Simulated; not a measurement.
# Y4LuGe: from a guess to a relaxed structure

The task: take a trial cell of Y4LuGe to zero force and stress.

Computed with an electronic-structure code (DFT PBE, scalar-relativistic, plane waves, PAW, unless a step's input says otherwise).

### 1 The system as given

The structure is tetragonal, space group P4/mmm (No. 123). Conventional cell: a = 4.310 Å, b = 4.310 Å, c = 6.202 Å, α = 90.00°, β = 90.00°, γ = 90.00°. Y (site symmetry 2mm) is surrounded by 2 Ge at 2.59 Å and 2 Lu at 2.72 Å and 1 Y at 2.89 Å. Lu (site symmetry 4/mmm) is surrounded by 8 Y at 2.72 Å. Ge (site symmetry 4/mmm) is surrounded by 8 Y at 2.59 Å.

Coordinates:

```cif
data_structure
_symmetry_space_group_name_H-M 'P 1'
_symmetry_Int_Tables_number 1
_cell_length_a 4.3095
_cell_length_b 4.3095
_cell_length_c 6.2018
_cell_angle_alpha 90.000
_cell_angle_beta 90.000
_cell_angle_gamma 90.000
_cell_volume 115.18
loop_
_atom_site_label
_atom_site_type_symbol
_atom_site_fract_x
_atom_site_fract_y
_atom_site_fract_z
_atom_site_occupancy
Y1 Y 0.50000 0.00000 0.73275 1
Y2 Y 0.00000 0.50000 0.26725 1
Y3 Y 0.50000 0.00000 0.26725 1
Y4 Y 0.00000 0.50000 0.73275 1
Lu1 Lu 0.00000 0.00000 0.00000 1
Ge1 Ge 0.50000 0.50000 0.50000 1
```

The cell is invented: species swapped into a database cell of NaHoF4 (P4/mmm, No. 123), with Lu on the Na sites, Ge on the Ho sites and Y on the F sites. Its size is a rough estimate.

### 2 Probe: one point on a coarse mesh

File input.yaml:

```yaml
crystal:
  lattice:
    - [4.30950095, 0.0, 0.0]
    - [0.0, 4.30950095, 0.0]
    - [0.0, 0.0, 6.20182079]
  atoms:
    - { symbol: "Y", position: [0.5, 0.0, 0.73274684] }
    - { symbol: "Y", position: [0.0, 0.5, 0.26725316] }
    - { symbol: "Y", position: [0.5, 0.0, 0.26725316] }
    - { symbol: "Y", position: [0.0, 0.5, 0.73274684] }
    - { symbol: Lu, position: [0.0, 0.0, 0.0] }
    - { symbol: Ge, position: [0.5, 0.5, 0.5] }
basis:
  ecutwfc: 420
kpoints:
  mp_grid: { grid: [4, 4, 4] }
hamiltonian:
  xc: pbe
scf:
  occupations: { method: gaussian, width: 0.1 }
  lower_state_search: "off"
output:
  forces: true
  stress: true
  eigenvalues: true
```

Run with:

```console
> dft run input.yaml --threads 1 --pin off --max-ram 2560MiB --backend cpu --events-out ev --progress --plain --runs-dir out
```

What it wrote, cut to the lines that bear on the results:

```text
Warning: RAYON_NUM_THREADS=1 ignored (pool sized by the plan → 1); use --threads N
[...]
Pseudopotentials: kind: paw
Pseudopotential: Y, paw, valence charge 11, recommended cutoff 420 eV (normal), Y.paw
Pseudopotential: Lu, paw, valence charge 25, recommended cutoff 420 eV (normal), Lu.paw
Pseudopotential: Ge, paw, valence charge 14, recommended cutoff 420 eV (normal), Ge.paw
Functional definition: PBE
[...]
Crystal: 6 atoms, lattice volume = 115.179 Å³
Basis set: ecut = 420 eV, 2213 PW (Γ), exchange–correlation on 60×60×90 points (8 copies of the dense FFT grid, shifted against one another)
Bands: 50, of which v1, the nominal top of the filled ones, is band 42 counted from 1 (41 counted from 0)
Symmetry: 16 space group operations
[...]
SCF converged after 10 iterations
Free energy (F): -34412.968095 eV
[...]
E sigma→0 (E₀):  -34412.956304 eV
Entropy (-TS):   -0.023582 eV (-3.930 meV/atom)
Fermi energy:    16.509858 eV
[...]
--- Forces (eV/Å), atoms counted from 1 ---
  atom   1  Y      0.00000000     0.00000000     0.99607923
  atom   2  Y      0.00000000     0.00000000    -0.99607923
  atom   3  Y     -0.00000000     0.00000000    -0.99607923
  atom   4  Y     -0.00000000     0.00000000     0.99607923
  atom   5  Lu    -0.00000000     0.00000000     0.00000000
  atom   6  Ge     0.00000000    -0.00000000    -0.00000000
[...]
--- Stress (GPa, compression-positive) ---
       49.989606       0.000000       0.000000
        0.000000      49.989606       0.000000
        0.000000       0.000000      49.515359
  P = ⅓ Tr σ = 49.8315 GPa (498.315 kbar)
--- Band table (eV; the first three rows and the last of 18) ---
[...]
```

It took 4.4 s on 1 thread of AMD EPYC 9R14 (Zen 4), shared host; peak memory 0.49 GiB.

The probe gives pressure 49.8 GPa, largest force 1.00 eV/Å, gap on this mesh none (metal). A cheap, loose relaxation comes first.

(Part 1 of 4 ends here.)
